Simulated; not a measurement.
**CH3BFNO: single points with varied inputs**

How do the results and run time of CH3BFNO respond when the settings are drawn wide?

Method: the settings change from run to run; program: unnamed code, Gaussian basis.

## 1. The molecule

An earlier PBE0-D4 in a triple-zeta def2 set relaxation fixed the geometry.

8 atoms, charge 0, spin multiplicity 1.

Atoms are counted from 1 here; the program's logs count them from 0.

Bond lengths: N1–C2 1.313 Å, N1–H6 1.007 Å, N1–H7 1.008 Å, C2–B4 1.559 Å, C2–H8 1.086 Å, O3–B4 1.279 Å, B4–F5 1.336 Å. Angles: C2–N1–H6 120.6°, C2–N1–H7 122.1°, H6–N1–H7 116.3°, N1–C2–B4 126.0°, N1–C2–H8 114.3°, B4–C2–H8 117.4°, C2–B4–O3 92.5°, C2–B4–F5 130.9°, O3–B4–F5 136.5°.

As a file:

```xyz
8
charge 0, multiplicity 1
N     0.3267    0.4405    1.1126
C    -0.2164   -0.3756    0.2390
O    -0.9780    0.3790   -1.5191
B     0.0358   -0.3692   -1.2999
F     1.0144   -0.9129   -2.0283
H     1.1641    0.9521    0.8854
H    -0.1499    0.7159    1.9567
H    -1.1044   -0.8871    0.5976
```

## 2. CCSD/def2-mTZVP

This run has charge +1, multiplicity 2, atoms shaken by 0.15 Å, density fitting with cc-pVTZ-jkfit, a grid of angular degree 23, correlated electrons set to outside_noble_gas.

in.yaml

```yaml
crystal:
  periodic: [false, false, false]
  atoms:
    - {symbol: N, position_ang: [0.199612, 0.564959, 0.848661]}
    - {symbol: C, position_ang: [-0.247735, -0.321522, -0.074523]}
    - {symbol: O, position_ang: [-1.107088, 0.411055, -1.440472]}
    - {symbol: B, position_ang: [0.278841, -0.400553, -1.175048]}
    - {symbol: F, position_ang: [1.004478, -0.931465, -1.855109]}
    - {symbol: H, position_ang: [1.013702, 0.782221, 0.814117]}
    - {symbol: H, position_ang: [-0.440591, 0.748314, 2.377628]}
    - {symbol: H, position_ang: [-1.283720, -0.777921, 0.621810]}
basis:
  gaussian: {orbitals: def2-mTZVP, fitting: {mean_field: cc-pVTZ-jkfit}, final_grid: {core_spheres: 8, valence_spheres: 7, degree: 23}}
total_charge: 1
magnetization: {spin_polarized: true, initial_magnetization: 1}
hamiltonian: {xc: {name: HF}}
correlation: {method: ccsd, electrons: outside_noble_gas}
```

Run with:

```sh
dft run in.yaml --threads 2 --pin off --events-out ev --progress --plain --max-ram 4352MiB
```

The program printed, shortened:

```text
Functional definition: HF
  name "HF"
  cite "Fock, Z. Phys. 61, 126 (1930) doi:10.1007/BF01340294"
  parent pbe
[...]
485 factors; integrals over basis functions are off by at most 2.3e-1 eV
[...]
mean field -7959.89035991 eV, -292.5205753192 hartree, gradient 2.6e-6 eV, S^2 1.129527; 19 other end points of the search recorded, 0 dependent functions left out
determinant -7959.89035991 eV, -292.5205753192 hartree, with singles and doubles -7980.65479949 eV, -293.2836543992 hartree
determinant -7959.87450155 eV, -292.5199925352 hartree, with singles and doubles -7980.66026142 eV, -293.2838551215 hartree
determinant -7959.84623436 eV, -292.5189537352 hartree, with singles and doubles -7980.76974229 eV, -293.2878784692 hartree
determinant -7959.52968510 eV, -292.5073207644 hartree, with singles and doubles -7980.77382832 eV, -293.2880286281 hartree
determinant -7957.89242491 eV, -292.4471525621 hartree, with singles and doubles -7977.58080905 eV, -293.1706873339 hartree
determinant -7957.58209069 eV, -292.4357479899 hartree, with singles and doubles -7977.25294017 eV, -293.1586383751 hartree
determinant -7959.89035991 eV, -292.5205753192 hartree, with singles and doubles -7980.70195729 eV, -293.2853874163 hartree
determinant -7959.87450155 eV, -292.5199925352 hartree, with singles and doubles -7980.70575831 eV, -293.2855271011 hartree
determinant -7959.84623436 eV, -292.5189537352 hartree, with singles and doubles -7980.83532956 eV, -293.2902887568 hartree
determinant -7959.52968510 eV, -292.5073207644 hartree, with singles and doubles -7980.83079472 eV, -293.2901221045 hartree
5 core orbitals not correlated: weight in the atoms' cores, before any rotation towards them, 1.000 or more for the frozen orbitals, at most 0.000 for the correlated occupied ones
reference -7959.84623436 eV, -292.5189537352 hartree; 14, 13 occupied and 90, 91 virtual orbitals, 485 factors
second order -19.46060396 eV of doubles, -0.00000000 eV of singles
cycle   1  -20.98909799 eV  change   -2.8e-6 eV  update   5.1e-6
Total energy: -7980.83533235 eV, -293.2902888594 hartree
```

Run time: 2.3 min. Hardware: 2 threads of Intel Xeon 6975P-C, shared host; peak memory 1.1 GiB.

⟨S²⟩ 1.331, T1 0.050 (high: a single determinant is a poor start). The spin excess of 0.58 shows a contaminated determinant.

## 3. revPBE0/aug-pcseg-2

Set apart from the defaults: charge -1, multiplicity 2, high accuracy, the search for lower states set to full.

in.yaml

```yaml
crystal:
  periodic: [false, false, false]
  atoms:
    - {symbol: N, position_ang: [0.326722, 0.440546, 1.112636]}
    - {symbol: C, position_ang: [-0.216423, -0.375565, 0.239001]}
    - {symbol: O, position_ang: [-0.978011, 0.379009, -1.519141]}
    - {symbol: B, position_ang: [0.035801, -0.369169, -1.299865]}
    - {symbol: F, position_ang: [1.014421, -0.912926, -2.028328]}
    - {symbol: H, position_ang: [1.164077, 0.952065, 0.885412]}
    - {symbol: H, position_ang: [-0.149863, 0.715946, 1.956744]}
    - {symbol: H, position_ang: [-1.104424, -0.887107, 0.597641]}
basis:
  gaussian: {orbitals: aug-pcseg-2}
total_charge: -1
magnetization: {spin_polarized: true, initial_magnetization: 1}
hamiltonian: {xc: {name: revPBE0}}
accuracy: high
scf: {lower_state_search: full}
output: {forces: true}
```

The command is unchanged.

The program printed, shortened:

```text
Functional definition: revPBE0
  name "revPBE0"
  cite "Zhang & Yang, Phys. Rev. Lett. 80, 890 (1998) doi:10.1103/PhysRevLett.80.890"
  cite "Adamo & Barone, J. Chem. Phys. 110, 6158 (1999) doi:10.1063/1.478522"
  cite "Perdew, Burke & Ernzerhof, Phys. Rev. Lett. 77, 3865 (1996) doi:10.1103/PhysRevLett.77.3865"
[...]
4549 factors; integrals over basis functions are off by at most 2.9e-9 eV
[...]
mean field -8017.13254882 eV, -294.6241869615 hartree, gradient 6.1e-8 eV, S^2 0.750067; 18 other end points of the search recorded, 0 dependent functions left out
[...]
reference -8017.13255204 eV, -294.6241870800 hartree; 20, 19 occupied and 279, 280 virtual orbitals, 4549 factors
Total energy: -8017.13255204 eV, -294.6241870800 hartree
Atom 0 at     0.326722     0.440546     1.112636 Å, force    -0.142189    -0.292637    -0.468355 eV/Å
Atom 1 at    -0.216423    -0.375565     0.239001 Å, force     0.338722    -0.043025     0.474019 eV/Å
Atom 2 at    -0.978011     0.379009    -1.519141 Å, force    -0.240573     0.131964    -0.672142 eV/Å
Atom 3 at     0.035801    -0.369169    -1.299865 Å, force    -0.306693     0.244857     0.538473 eV/Å
Atom 4 at     1.014421    -0.912926    -2.028328 Å, force     0.303266    -0.221592    -0.355709 eV/Å
Atom 5 at     1.164077     0.952065     0.885412 Å, force     0.118938     0.095590     0.071915 eV/Å
Atom 6 at    -0.149863     0.715946     1.956744 Å, force    -0.067582     0.039224     0.370216 eV/Å
Atom 7 at    -1.104424    -0.887107     0.597641 Å, force    -0.003889     0.045618     0.041584 eV/Å
Dipole moment:    -0.067157    -1.222424    -1.989507 e Å
```

Wall time 6.5 min (2 threads of Intel Xeon 6975P-C, shared host); peak memory 3 GiB.

Largest force 0.726 eV/Å, ⟨S²⟩ 0.750.

## 4. B3LYP5/def2-mTZVPP

Options: charge +1, multiplicity 2, restricted open-shell orbitals, atoms shaken by 0.08 Å, high accuracy, the search for lower states set to off.

in.yaml

```yaml
crystal:
  periodic: [false, false, false]
  atoms:
    - {symbol: N, position_ang: [0.320546, 0.427363, 1.087661]}
    - {symbol: C, position_ang: [-0.081403, -0.394160, 0.260537]}
    - {symbol: O, position_ang: [-1.096195, 0.306752, -1.616585]}
    - {symbol: B, position_ang: [0.026096, -0.376557, -1.251342]}
    - {symbol: F, position_ang: [0.925090, -0.945234, -2.018726]}
    - {symbol: H, position_ang: [1.087019, 1.019423, 0.994837]}
    - {symbol: H, position_ang: [-0.170337, 0.863091, 1.888765]}
    - {symbol: H, position_ang: [-1.044704, -0.796403, 0.507089]}
basis:
  gaussian: {orbitals: def2-mTZVPP}
total_charge: 1
magnetization: {spin_polarized: false, initial_magnetization: 1}
hamiltonian: {xc: {name: B3LYP5}}
accuracy: high
scf: {lower_state_search: off}
```

The command is unchanged.

The program printed, shortened:

```text
Functional definition: B3LYP5
  name "B3LYP5"
  cite "Stephens, Devlin, Chabalowski & Frisch, J. Phys. Chem. 98, 11623 (1994) doi:10.1021/j100096a001"
  cite "Becke, Phys. Rev. A 38, 3098 (1988) doi:10.1103/PhysRevA.38.3098"
  cite "Lee, Yang & Parr, Phys. Rev. B 37, 785 (1988) doi:10.1103/PhysRevB.37.785"
  cite "Vosko, Wilk & Nusair, Can. J. Phys. 58, 1200 (1980) doi:10.1139/p80-159"
[...]
2558 factors; integrals over basis functions are off by at most 5.4e-9 eV
[...]
mean field -8007.27728725 eV, -294.2620127791 hartree, gradient 6.6e-8 eV, S^2 0.750000; 0 other end points of the search recorded, 0 dependent functions left out
reference -8007.27732337 eV, -294.2620141064 hartree; 19, 18 occupied and 106, 107 virtual orbitals, 2558 factors
Total energy: -8007.27732337 eV, -294.2620141064 hartree
Checks for a lower state left out: stability, starts, cluster_reference, orbital_swaps, neighbouring_geometries, increment
```

It took 4.9 s on 2 threads of Intel Xeon 6975P-C, shared host; peak memory 0.45 GiB.

## 5. PBEsol/pcseg-2

Set apart from the defaults: D3(BJ) dispersion.

in.yaml

```yaml
crystal:
  periodic: [false, false, false]
  atoms:
    - {symbol: N, position_ang: [0.326722, 0.440546, 1.112636]}
    - {symbol: C, position_ang: [-0.216423, -0.375565, 0.239001]}
    - {symbol: O, position_ang: [-0.978011, 0.379009, -1.519141]}
    - {symbol: B, position_ang: [0.035801, -0.369169, -1.299865]}
    - {symbol: F, position_ang: [1.014421, -0.912926, -2.028328]}
    - {symbol: H, position_ang: [1.164077, 0.952065, 0.885412]}
    - {symbol: H, position_ang: [-0.149863, 0.715946, 1.956744]}
    - {symbol: H, position_ang: [-1.104424, -0.887107, 0.597641]}
basis:
  gaussian: {orbitals: pcseg-2}
hamiltonian: {xc: {name: PBEsol}, dispersion: d3bj}
output: {forces: true}
```

Same command.

The program printed, shortened:

```text
Functional definition: PBEsol
  name "PBEsol"
  cite "Perdew et al., Phys. Rev. Lett. 100, 136406 (2008) doi:10.1103/PhysRevLett.100.136406"
  cite "Perdew, Burke & Ernzerhof, Phys. Rev. Lett. 77, 3865 (1996) doi:10.1103/PhysRevLett.77.3865"
  parent pbesol
[...]
955 factors; their error is unknown
[...]
mean field -7984.09104920 eV, -293.4099342467 hartree, gradient 3.1e-5 eV, S^2 0.000000; 0 other end points of the search recorded, 0 dependent functions left out
[...]
reference -7984.09109523 eV, -293.4099359386 hartree; 19, 19 occupied and 173, 173 virtual orbitals, 955 factors
Total energy: -7984.13557736 eV, -293.4115706265 hartree
Atom 0 at     0.326722     0.440546     1.112636 Å, force     0.038372    -0.028145     0.047753 eV/Å
Atom 1 at    -0.216423    -0.375565     0.239001 Å, force     0.043875    -0.195496    -0.451539 eV/Å
Atom 2 at    -0.978011     0.379009    -1.519141 Å, force    -0.603089     0.442490    -0.181605 eV/Å
Atom 3 at     0.035801    -0.369169    -1.299865 Å, force     0.408910    -0.323121     0.355936 eV/Å
Atom 4 at     1.014421    -0.912926    -2.028328 Å, force     0.205523    -0.112749    -0.218449 eV/Å
Atom 5 at     1.164077     0.952065     0.885412 Å, force     0.406027     0.238900    -0.084519 eV/Å
Atom 6 at    -0.149863     0.715946     1.956744 Å, force    -0.213230     0.151434     0.415266 eV/Å
Atom 7 at    -1.104424    -0.887107     0.597641 Å, force    -0.286387    -0.173313     0.117157 eV/Å
Dipole moment:     0.252013     0.121955     1.162284 e Å
```

Wall time 1.9 s (2 threads of Intel Xeon 6975P-C, shared host).

Largest force 0.770 eV/Å, dipole 5.74 D.

## 6. rPW86-PBE/aug-cc-pVTZ

Options: a point charge of 2.00 e beside it.

in.yaml: that of step 5 with these lines changed.

```diff
@@ -12,4 +12,4 @@
 basis:
-  gaussian: {orbitals: pcseg-2}
-hamiltonian: {xc: {name: PBEsol}, dispersion: d3bj}
+  gaussian: {orbitals: aug-cc-pVTZ, point_charges: [{charge: 2.00, position_ang: [5.904, 0.133, 0.270]}]}
+hamiltonian: {xc: {name: rPW86-PBE}}
 output: {forces: true}
```

Launched as before.

The program printed, shortened:

```text
Functional definition: rPW86-PBE
  name "rPW86-PBE"
  cite "Murray, Lee & Langreth, J. Chem. Theory Comput. 5, 2754 (2009) doi:10.1021/ct900365q"
  cite "Perdew, Burke & Ernzerhof, Phys. Rev. Lett. 77, 3865 (1996) doi:10.1103/PhysRevLett.77.3865"
  parent pbe
[...]
1254 factors; their error is unknown
[...]
mean field -8036.16163123 eV, -295.3234928418 hartree, gradient 4.3e-5 eV, S^2 0.000000; 0 other end points of the search recorded, 0 dependent functions left out
[...]
reference -8036.16176584 eV, -295.3234977885 hartree; 19, 19 occupied and 280, 280 virtual orbitals, 1254 factors
Total energy: -8036.16176584 eV, -295.3234977885 hartree
Atom 0 at     0.326722     0.440546     1.112636 Å, force     0.447085     0.338498     0.700474 eV/Å
Atom 1 at    -0.216423    -0.375565     0.239001 Å, force    -0.405223    -0.755572    -0.689819 eV/Å
Atom 2 at    -0.978011     0.379009    -1.519141 Å, force    -0.503721     0.544263    -0.229751 eV/Å
Atom 3 at     0.035801    -0.369169    -1.299865 Å, force    -0.405488    -0.083059     0.657558 eV/Å
Atom 4 at     1.014421    -0.912926    -2.028328 Å, force     1.081620    -0.404675    -0.579507 eV/Å
Atom 5 at     1.164077     0.952065     0.885412 Å, force    -0.034837     0.289468    -0.032093 eV/Å
Atom 6 at    -0.149863     0.715946     1.956744 Å, force    -0.151461     0.189077     0.268212 eV/Å
Atom 7 at    -1.104424    -0.887107     0.597641 Å, force    -0.049400    -0.040703     0.035899 eV/Å
Dipole moment:    -0.053456     0.100915     1.072409 e Å
```

It took 9 s on 2 threads of Intel Xeon 6975P-C, shared host; peak memory 0.45 GiB.

Largest force 1.292 eV/Å, dipole 5.18 D.

[end of part 1 of 2]
